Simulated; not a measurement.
**C₇H₁₂O₂: one molecule under many settings**

Aim: run C₇H₁₂O₂ under a spread of inputs, and see what each costs and gives.

Program: an electronic-structure code, Gaussian basis. Level of theory: the settings change from run to run. These are calculated values, not measurements.

## (1) The geometry

The structure was relaxed beforehand with PBE0-D4 in a triple-zeta def2 set.

SMILES `CCC(C(C)=O)C(C)=O`, 21 atoms, charge 0, spin multiplicity 1.

Atoms are counted from 1 here; the program's logs count them from 0.

Bond lengths: C1–C2 1.519 Å, C1–H10 1.093 Å, C1–H11 1.094 Å, C1–H12 1.092 Å, C2–C3 1.523 Å, C2–H13 1.092 Å, C2–H14 1.094 Å, C3–C4 1.530 Å, C3–C7 1.528 Å, C3–H15 1.093 Å, C4–C5 1.501 Å, C4–O6 1.206 Å, C5–H16 1.093 Å, C5–H17 1.088 Å, C5–H18 1.093 Å, C7–C8 1.499 Å, C7–O9 1.205 Å, C8–H19 1.093 Å and more. Angles: C2–C1–H10 111.2°, C2–C1–H11 112.0°, C2–C1–H12 111.0°, H10–C1–H11 107.2°, H10–C1–H12 107.7°, H11–C1–H12 107.6°, C1–C2–C3 112.7°, C1–C2–H13 111.2°, C1–C2–H14 109.7°, C3–C2–H13 109.4°, C3–C2–H14 108.1°, H13–C2–H14 105.5°, C2–C3–C4 114.3°, C2–C3–C7 111.9°, C2–C3–H15 111.0°, C4–C3–C7 105.6°, C4–C3–H15 105.2°, C7–C3–H15 108.4° and more.

## (2) B97M-V/cc-pVTZ

This run has coordinates scaled by 0.96, finite nuclei, high accuracy, the search for lower states set to off.

Contents of in.yaml:

```yaml
crystal:
  periodic: [false, false, false]
  atoms:
    - {symbol: C, position_ang: [0.294916, -1.645105, -1.712553]}
    - {symbol: C, position_ang: [0.460643, -1.279176, -0.311057]}
    - {symbol: C, position_ang: [0.399217, 0.165732, -0.094897]}
    - {symbol: C, position_ang: [-0.906198, 0.766725, -0.399536]}
    - {symbol: C, position_ang: [-2.078339, 0.060546, 0.051465]}
    - {symbol: O, position_ang: [-0.967348, 1.787970, -0.940911]}
    - {symbol: C, position_ang: [0.683301, 0.524077, 1.298588]}
    - {symbol: C, position_ang: [1.333289, 1.791974, 1.499241]}
    - {symbol: O, position_ang: [0.375318, -0.171453, 2.170707]}
    - {symbol: H, position_ang: [1.037479, -1.205116, -2.309479]}
    - {symbol: H, position_ang: [-0.632862, -1.334835, -2.093344]}
    - {symbol: H, position_ang: [0.357236, -2.683668, -1.839301]}
    - {symbol: H, position_ang: [-0.255377, -1.752176, 0.290585]}
    - {symbol: H, position_ang: [1.390149, -1.622024, 0.037594]}
    - {symbol: H, position_ang: [1.084307, 0.667079, -0.712343]}
    - {symbol: H, position_ang: [-1.955073, -0.263971, 1.041415]}
    - {symbol: H, position_ang: [-2.913595, 0.682153, -0.033966]}
    - {symbol: H, position_ang: [-2.226584, -0.797354, -0.534947]}
    - {symbol: H, position_ang: [0.862609, 2.534719, 0.926183]}
    - {symbol: H, position_ang: [1.333265, 2.046743, 2.512558]}
    - {symbol: H, position_ang: [2.323660, 1.727160, 1.153995]}
basis:
  gaussian: {orbitals: cc-pVTZ, nuclear_model: gaussian}
hamiltonian: {xc: {name: B97M-V}}
accuracy: high
scf: {lower_state_search: off}
```

The run is started by

```bash
$ dft run in.yaml --threads 5 --pin off --events-out ev --progress --plain --max-ram 66560MiB --backend cuda --devices 0, --max-vram 37GiB
```

The program printed, shortened:

```text
Functional definition: B97M-V
  name "B97M-V"
  cite "Mardirossian & Head-Gordon, J. Chem. Phys. 142, 074111 (2015) doi:10.1063/1.4907719"
  cite "Becke, J. Chem. Phys. 107, 8554 (1997) doi:10.1063/1.475007"
  cite "Vydrov & Van Voorhis, J. Chem. Phys. 133, 244103 (2010) doi:10.1063/1.3521275"
  # Of w^i u^j: cxij and so on, Table III.
[...]
  gx(w, u) = cx00 + cx01*u + cx02*u^2 + (cx10 + cx11*u)*w
  gss(w, u) = css00 + css02*u^2 + css10*w + (css32*w^3 + css42*w^4)*u^2
  gos(w, u) = cos00 + cos01*u + cos03*u^3 + cos10*w + cos32*w^3*u^2
[...]
      + integral(e_c_pw_mod_opposite_spin*gos(b97_w_opposite, b97_u_opposite)) + vv10(b, c)
[...]
8006 factors; integrals over basis functions are off by at most 1.7e-8 eV
[...]
mean field -11551.44272039 eV, -424.5076901252 hartree, gradient 6.8e-8 eV, S^2 0.000000; 0 other end points of the search recorded, 0 dependent functions left out
reference -11551.44272787 eV, -424.5076904002 hartree; 35, 35 occupied and 403, 403 virtual orbitals, 8006 factors
Total energy: -11551.44272787 eV, -424.5076904002 hartree
Checks for a lower state left out: stability, starts, cluster_reference, orbital_swaps, neighbouring_geometries, increment
```

Run time: 23 s. Hardware: 1 × H100 (card shared with other runs) with 5 threads of AMD EPYC 7R13, shared host; peak host memory 2 GiB.

## (3) RPBE/6-31G*

Set apart from the defaults: multiplicity 3, finite nuclei.

Contents of in.yaml:

```yaml
crystal:
  periodic: [false, false, false]
  atoms:
    - {symbol: C, position_ang: [0.307204, -1.713651, -1.783909]}
    - {symbol: C, position_ang: [0.479836, -1.332475, -0.324017]}
    - {symbol: C, position_ang: [0.415851, 0.172638, -0.098851]}
    - {symbol: C, position_ang: [-0.943957, 0.798672, -0.416183]}
    - {symbol: C, position_ang: [-2.164937, 0.063069, 0.053610]}
    - {symbol: O, position_ang: [-1.007654, 1.862469, -0.980116]}
    - {symbol: C, position_ang: [0.711771, 0.545913, 1.352696]}
    - {symbol: C, position_ang: [1.388843, 1.866640, 1.561710]}
    - {symbol: O, position_ang: [0.390956, -0.178597, 2.261153]}
    - {symbol: H, position_ang: [1.080707, -1.255329, -2.405707]}
    - {symbol: H, position_ang: [-0.659232, -1.390453, -2.180567]}
    - {symbol: H, position_ang: [0.372121, -2.795487, -1.915938]}
    - {symbol: H, position_ang: [-0.266017, -1.825184, 0.302693]}
    - {symbol: H, position_ang: [1.448072, -1.689608, 0.039161]}
    - {symbol: H, position_ang: [1.129487, 0.694874, -0.742024]}
    - {symbol: H, position_ang: [-2.036534, -0.274969, 1.084808]}
    - {symbol: H, position_ang: [-3.034995, 0.710576, -0.035381]}
    - {symbol: H, position_ang: [-2.319358, -0.830577, -0.557237]}
    - {symbol: H, position_ang: [0.898551, 2.640332, 0.964774]}
    - {symbol: H, position_ang: [1.388818, 2.132024, 2.617248]}
    - {symbol: H, position_ang: [2.420479, 1.799125, 1.202078]}
basis:
  gaussian: {orbitals: "6-31G*", nuclear_model: gaussian}
magnetization: {spin_polarized: true, initial_magnetization: 2}
hamiltonian: {xc: {name: RPBE}}
output: {forces: true}
```

The run is started by

```bash
$ dft run in.yaml --threads 5 --pin off --events-out ev --progress --plain --max-ram 66560MiB --backend cpu
```

The program printed, shortened:

```text
Functional definition: RPBE
  name "RPBE"
  cite "Hammer, Hansen & Nørskov, Phys. Rev. B 59, 7413 (1999) doi:10.1103/PhysRevB.59.7413"
  cite "Perdew, Burke & Ernzerhof, Phys. Rev. Lett. 77, 3865 (1996) doi:10.1103/PhysRevLett.77.3865"
[...]
1959 factors; their error is unknown
[...]
mean field -11546.02746706 eV, -424.3086832359 hartree, gradient 2.6e-5 eV, S^2 2.002911; 3 other end points of the search recorded, 0 dependent functions left out
[...]
reference -11546.02749386 eV, -424.3086842209 hartree; 36, 34 occupied and 123, 125 virtual orbitals, 1959 factors
Total energy: -11546.02749386 eV, -424.3086842209 hartree
Atom 0 at     0.307204    -1.713651    -1.783909 Å, force    -0.029760    -0.136910    -0.249157 eV/Å
Atom 1 at     0.479836    -1.332475    -0.324017 Å, force     0.034689    -0.078256    -0.166593 eV/Å
[...]
Atom 11 at     0.372121    -2.795487    -1.915938 Å, force     0.029852    -0.413752    -0.067246 eV/Å
Atom 12 at    -0.266017    -1.825184     0.302693 Å, force    -0.253591    -0.228133     0.241034 eV/Å
Atom 13 at     1.448072    -1.689608     0.039161 Å, force     0.395507    -0.113972     0.127544 eV/Å
Atom 14 at     1.129487     0.694874    -0.742024 Å, force     0.474611     0.121021    -0.254063 eV/Å
Atom 15 at    -2.036534    -0.274969     1.084808 Å, force    -0.100430    -0.078449     0.433051 eV/Å
Atom 16 at    -3.034995     0.710576    -0.035381 Å, force    -0.387844     0.202207     0.045805 eV/Å
Atom 17 at    -2.319358    -0.830577    -0.557237 Å, force    -0.219513    -0.364258    -0.253816 eV/Å
Atom 18 at     0.898551     2.640332     0.964774 Å, force    -0.157367     0.397856    -0.095426 eV/Å
Atom 19 at     1.388818     2.132024     2.617248 Å, force    -0.009409     0.169513     0.376291 eV/Å
Atom 20 at     2.420479     1.799125     1.202078 Å, force     0.504776     0.075151    -0.061376 eV/Å
Dipole moment:     0.141460    -0.168312    -0.135932 e Å
```

Run time: 18 s. Hardware: 5 threads of AMD EPYC 7R13, shared host.

Largest force 4.947 eV/Å, dipole 1.24 D, ⟨S²⟩ 2.003.

## (4) PBEsol/STO-3G

Options: relativity set to scalar, high accuracy.

Edit in.yaml of step 3 so:

```diff
@@ -25,5 +25,4 @@
 basis:
-  gaussian: {orbitals: "6-31G*", nuclear_model: gaussian}
-magnetization: {spin_polarized: true, initial_magnetization: 2}
-hamiltonian: {xc: {name: RPBE}}
-output: {forces: true}
+  gaussian: {orbitals: STO-3G}
+hamiltonian: {xc: {name: PBEsol}, pseudopotentials: {relativity: scalar}}
+accuracy: high
```

The command is unchanged.

The program printed:

```text
Functional definition: PBEsol
  name "PBEsol"
  cite "Perdew et al., Phys. Rev. Lett. 100, 136406 (2008) doi:10.1103/PhysRevLett.100.136406"
  cite "Perdew, Burke & Ernzerhof, Phys. Rev. Lett. 77, 3865 (1996) doi:10.1103/PhysRevLett.77.3865"
  parent pbesol
  exchange = pbesol_x
  correlation = pbesol_c
1389 factors; integrals over basis functions are off by at most 4.1e-9 eV
mean field evaluation 1: about -11343.8785 eV, gradient 3.1e1 eV
mean field evaluation 2: about -11325.7178 eV, gradient 9.2e1 eV
mean field evaluation 4: about -11346.4926 eV, gradient 1.8e0 eV
mean field evaluation 8: about -11346.2481 eV, gradient 1.4e-1 eV
mean field evaluation 16: about -11346.2481 eV, gradient 8.4e-6 eV
mean field -11346.24810825 eV, -416.9669272151 hartree, gradient 2.7e-8 eV, S^2 0.000000; 0 other end points of the search recorded, 0 dependent functions left out
reference -11346.24811155 eV, -416.9669273362 hartree; 35, 35 occupied and 22, 22 virtual orbitals, 1389 factors
Total energy: -11346.24811155 eV, -416.9669273362 hartree
Relativity: scalar
```

Wall time 4.4 s (5 threads of AMD EPYC 7R13, shared host).

## (5) wB97X-V/def2-SVP

Set apart from the defaults: density fitting with def2-universal-jkfit, relativity set to scalar, high accuracy.

Edit in.yaml of step 4 so:

```diff
@@ -25,4 +25,5 @@
 basis:
-  gaussian: {orbitals: STO-3G}
-hamiltonian: {xc: {name: PBEsol}, pseudopotentials: {relativity: scalar}}
+  gaussian: {orbitals: def2-SVP, fitting: {mean_field: def2-universal-jkfit}}
+hamiltonian: {xc: {name: wB97X-V}, pseudopotentials: {relativity: scalar}}
 accuracy: high
+output: {forces: true}
```

The command is unchanged.

The program printed, shortened:

```text
Functional definition: wB97X-V
  name "wB97X-V"
  cite "Mardirossian & Head-Gordon, Phys. Chem. Chem. Phys. 16, 9904 (2014) doi:10.1039/C3CP54374A"
  cite "Becke, J. Chem. Phys. 107, 8554 (1997) doi:10.1063/1.475007"
  cite "Vydrov & Van Voorhis, J. Chem. Phys. 133, 244103 (2010) doi:10.1063/1.3521275"
[...]
      + integral(e_c_pw_opposite_spin*poly(b97_u_opposite, cos0, cos1)) + vv10(b, c)
895 factors; integrals over basis functions are off by at most 2.3e-1 eV
895 factors; integrals over basis functions are off by at most 1.0e-8 eV
[...]
mean field -11542.63335559 eV, -424.1839519401 hartree, gradient 5.1e-8 eV, S^2 0.000000; 0 other end points of the search recorded, 0 dependent functions left out
[...]
reference -11542.63335538 eV, -424.1839519324 hartree; 35, 35 occupied and 151, 151 virtual orbitals, 895 factors
Total energy: -11542.63335538 eV, -424.1839519324 hartree
[...]
Atom 11 at     0.372121    -2.795487    -1.915938 Å, force     0.014482    -0.346242    -0.058701 eV/Å
Atom 12 at    -0.266017    -1.825184     0.302693 Å, force    -0.225310    -0.166563     0.222817 eV/Å
Atom 13 at     1.448072    -1.689608     0.039161 Å, force     0.292618    -0.123852     0.120074 eV/Å
Atom 14 at     1.129487     0.694874    -0.742024 Å, force     0.204210     0.158360    -0.209036 eV/Å
Atom 15 at    -2.036534    -0.274969     1.084808 Å, force     0.039707    -0.088689     0.322534 eV/Å
Atom 16 at    -3.034995     0.710576    -0.035381 Å, force    -0.286609     0.225233    -0.034078 eV/Å
Atom 17 at    -2.319358    -0.830577    -0.557237 Å, force    -0.059411    -0.255604    -0.186445 eV/Å
Atom 18 at     0.898551     2.640332     0.964774 Å, force    -0.160442     0.228507    -0.172104 eV/Å
Atom 19 at     1.388818     2.132024     2.617248 Å, force    -0.006231     0.080131     0.354663 eV/Å
Atom 20 at     2.420479     1.799125     1.202078 Å, force     0.299329    -0.025660    -0.092599 eV/Å
Dipole moment:     0.175698    -0.193622    -0.144260 e Å
```

Run time: 43 s. Hardware: 5 threads of AMD EPYC 7R13, shared host; peak memory 1.1 GiB.

Largest force 0.477 eV/Å, dipole 1.43 D.

## (6) B3LYP5/cc-pVDZ

Set apart from the defaults: unrestricted orbitals.

Edit in.yaml of step 5 so:

```diff
@@ -25,5 +25,4 @@
 basis:
-  gaussian: {orbitals: def2-SVP, fitting: {mean_field: def2-universal-jkfit}}
-hamiltonian: {xc: {name: wB97X-V}, pseudopotentials: {relativity: scalar}}
-accuracy: high
-output: {forces: true}
+  gaussian: {orbitals: cc-pVDZ}
+magnetization: {spin_polarized: true, initial_magnetization: 0}
+hamiltonian: {xc: {name: B3LYP5}}
```

Same command.

The program printed, shortened:

```text
Functional definition: B3LYP5
  name "B3LYP5"
  cite "Stephens, Devlin, Chabalowski & Frisch, J. Phys. Chem. 98, 11623 (1994) doi:10.1021/j100096a001"
  cite "Becke, Phys. Rev. A 38, 3098 (1988) doi:10.1103/PhysRevA.38.3098"
  cite "Lee, Yang & Parr, Phys. Rev. B 37, 785 (1988) doi:10.1103/PhysRevB.37.785"
  cite "Vosko, Wilk & Nusair, Can. J. Phys. 58, 1200 (1980) doi:10.1139/p80-159"
[...]
2226 factors; their error is unknown
[...]
mean field -11542.56997661 eV, -424.1816228053 hartree, gradient 4.0e-5 eV, S^2 0.000000; 0 other end points of the search recorded, 0 dependent functions left out
reference -11542.57025693 eV, -424.1816331070 hartree; 35, 35 occupied and 151, 151 virtual orbitals, 2226 factors
Total energy: -11542.57025693 eV, -424.1816331070 hartree
```

Run time: 9.1 s. Hardware: 5 threads of AMD EPYC 7R13, shared host.

⟨S²⟩ 0.000.

## (7) HSE06/def2-mTZVP

Options: multiplicity 3, atoms shaken by 0.03 Å, D3(BJ) with three-body dispersion, the search for lower states set to light.

Contents of in.yaml:

```yaml
crystal:
  periodic: [false, false, false]
  atoms:
    - {symbol: C, position_ang: [0.313144, -1.690560, -1.764338]}
    - {symbol: C, position_ang: [0.476431, -1.344978, -0.323879]}
    - {symbol: C, position_ang: [0.425577, 0.185076, -0.125182]}
    - {symbol: C, position_ang: [-0.954074, 0.791610, -0.396262]}
    - {symbol: C, position_ang: [-2.198775, 0.050193, 0.066471]}
    - {symbol: O, position_ang: [-1.008572, 1.829163, -1.007984]}
    - {symbol: C, position_ang: [0.728272, 0.584814, 1.333398]}
    - {symbol: C, position_ang: [1.350319, 1.873586, 1.574092]}
    - {symbol: O, position_ang: [0.386450, -0.157814, 2.229989]}
    - {symbol: H, position_ang: [1.051490, -1.294686, -2.400472]}
    - {symbol: H, position_ang: [-0.616635, -1.352300, -2.129406]}
    - {symbol: H, position_ang: [0.379645, -2.783181, -1.896624]}
    - {symbol: H, position_ang: [-0.303651, -1.852764, 0.302190]}
    - {symbol: H, position_ang: [1.442708, -1.729540, 0.003424]}
    - {symbol: H, position_ang: [1.151059, 0.680486, -0.760146]}
    - {symbol: H, position_ang: [-1.995995, -0.323247, 1.039861]}
    - {symbol: H, position_ang: [-3.040890, 0.756759, -0.055795]}
    - {symbol: H, position_ang: [-2.338161, -0.825547, -0.549743]}
    - {symbol: H, position_ang: [0.887874, 2.663644, 0.893207]}
    - {symbol: H, position_ang: [1.329822, 2.160289, 2.614305]}
    - {symbol: H, position_ang: [2.376336, 1.763126, 1.231552]}
basis:
  gaussian: {orbitals: def2-mTZVP}
magnetization: {spin_polarized: true, initial_magnetization: 2}
hamiltonian: {xc: {name: HSE06}, dispersion: d3bjatm}
scf: {lower_state_search: light}
output: {forces: true}
```

Launched as before.

The program printed:

```text
Functional definition: HSE06
  name "HSE06"
  cite "Heyd, Scuseria & Ernzerhof, J. Chem. Phys. 118, 8207 (2003) doi:10.1063/1.1564060"
  cite "Krukau, Vydrov, Izmaylov & Scuseria, J. Chem. Phys. 125, 224106 (2006) doi:10.1063/1.2404663"
  cite "Heyd & Scuseria, J. Chem. Phys. 120, 7274 (2004) doi:10.1063/1.1668634"
  cite "Ernzerhof & Perdew, J. Chem. Phys. 109, 3313 (1998) doi:10.1063/1.476928"
  cite "Perdew, Burke & Ernzerhof, Phys. Rev. Lett. 77, 3865 (1996) doi:10.1103/PhysRevLett.77.3865"
  parent pbe
  parameter a = 0.25
  parameter omega = 0.11/bohr
  # The whole range is PBE's own exchange, as in plane waves. The composition of these papers is wPBEh.
  exchange = pbe_x - a*pbe_x_sr(omega) + a*exact_x_sr(omega)
  correlation = pbe_c
2083 factors; integrals over basis functions are off by at most 1.3e-3 eV
186 factors; integrals over basis functions are off by at most 3.2e-7 eV
mean field evaluation 1: about -11518.9231 eV, gradient 6.0e1 eV
mean field evaluation 2: about -11513.1895 eV, gradient 6.6e1 eV
mean field evaluation 4: about -11533.1626 eV, gradient 1.6e1 eV
mean field evaluation 8: about -11534.4865 eV, gradient 8.6e-1 eV
mean field evaluation 16: about -11534.5508 eV, gradient 7.2e-2 eV
mean field evaluation 32: about -11533.6356 eV, gradient 4.3e0 eV
mean field -11534.65619277 eV, -423.8907966134 hartree, gradient 4.4e-5 eV, S^2 2.011824; 3 other end points of the search recorded, 0 dependent functions left out
the calculation of the forces begins
reference -11534.65624595 eV, -423.8907985679 hartree; 36, 34 occupied and 181, 183 virtual orbitals, 2083 factors
Total energy: -11535.01318829 eV, -423.9039159568 hartree
Atom 0 at     0.313144    -1.690560    -1.764338 Å, force    -0.107729    -1.798988     0.425286 eV/Å
Atom 1 at     0.476431    -1.344978    -0.323879 Å, force    -0.464279     0.479470     0.465251 eV/Å
Atom 2 at     0.425577     0.185076    -0.125182 Å, force     0.332714    -0.739702     0.700979 eV/Å
Atom 3 at    -0.954074     0.791610    -0.396262 Å, force     0.425016    -5.024926     3.154697 eV/Å
Atom 4 at    -2.198775     0.050193     0.066471 Å, force     0.438127     1.162669    -1.174727 eV/Å
Atom 5 at    -1.008572     1.829163    -1.007984 Å, force    -0.192618     4.839025    -2.933465 eV/Å
Atom 6 at     0.728272     0.584814     1.333398 Å, force    -1.428936    -0.833791    -0.512745 eV/Å
Atom 7 at     1.350319     1.873586     1.574092 Å, force    -0.031221     1.796093    -1.459902 eV/Å
Atom 8 at     0.386450    -0.157814     2.229989 Å, force    -0.139103    -0.591004     0.558178 eV/Å
Atom 9 at     1.051490    -1.294686    -2.400472 Å, force     1.210046     0.796377    -0.689860 eV/Å
Atom 10 at    -0.616635    -1.352300    -2.129406 Å, force    -1.301959     0.283479    -0.581998 eV/Å
Atom 11 at     0.379645    -2.783181    -1.896624 Å, force    -0.251475     0.241045    -0.020646 eV/Å
Atom 12 at    -0.303651    -1.852764     0.302190 Å, force     0.722277     0.505555    -0.442373 eV/Å
Atom 13 at     1.442708    -1.729540     0.003424 Å, force     0.110823     0.170816     0.366463 eV/Å
Atom 14 at     1.151059     0.680486    -0.760146 Å, force     0.188769     0.081062    -0.397501 eV/Å
Atom 15 at    -1.995995    -0.323247     1.039861 Å, force    -0.280805     0.010035     1.278217 eV/Å
Atom 16 at    -3.040890     0.756759    -0.055795 Å, force     0.196101    -0.657497     0.519887 eV/Å
Atom 17 at    -2.338161    -0.825547    -0.549743 Å, force    -0.367720    -0.343925    -0.521359 eV/Å
Atom 18 at     0.887874     2.663644     0.893207 Å, force     0.554656    -0.775498     0.982131 eV/Å
Atom 19 at     1.329822     2.160289     2.614305 Å, force    -0.073435     0.108823     0.229887 eV/Å
Atom 20 at     2.376336     1.763126     1.231552 Å, force     0.460751     0.290882     0.053599 eV/Å
Dipole moment:     0.113147    -0.024033    -0.327010 e Å
```

Run time: 35 s. Hardware: 5 threads of AMD EPYC 7R13, shared host; peak memory 1.1 GiB.

Largest force 5.948 eV/Å, dipole 1.67 D, ⟨S²⟩ 2.012.

[end of part 1 of 2]
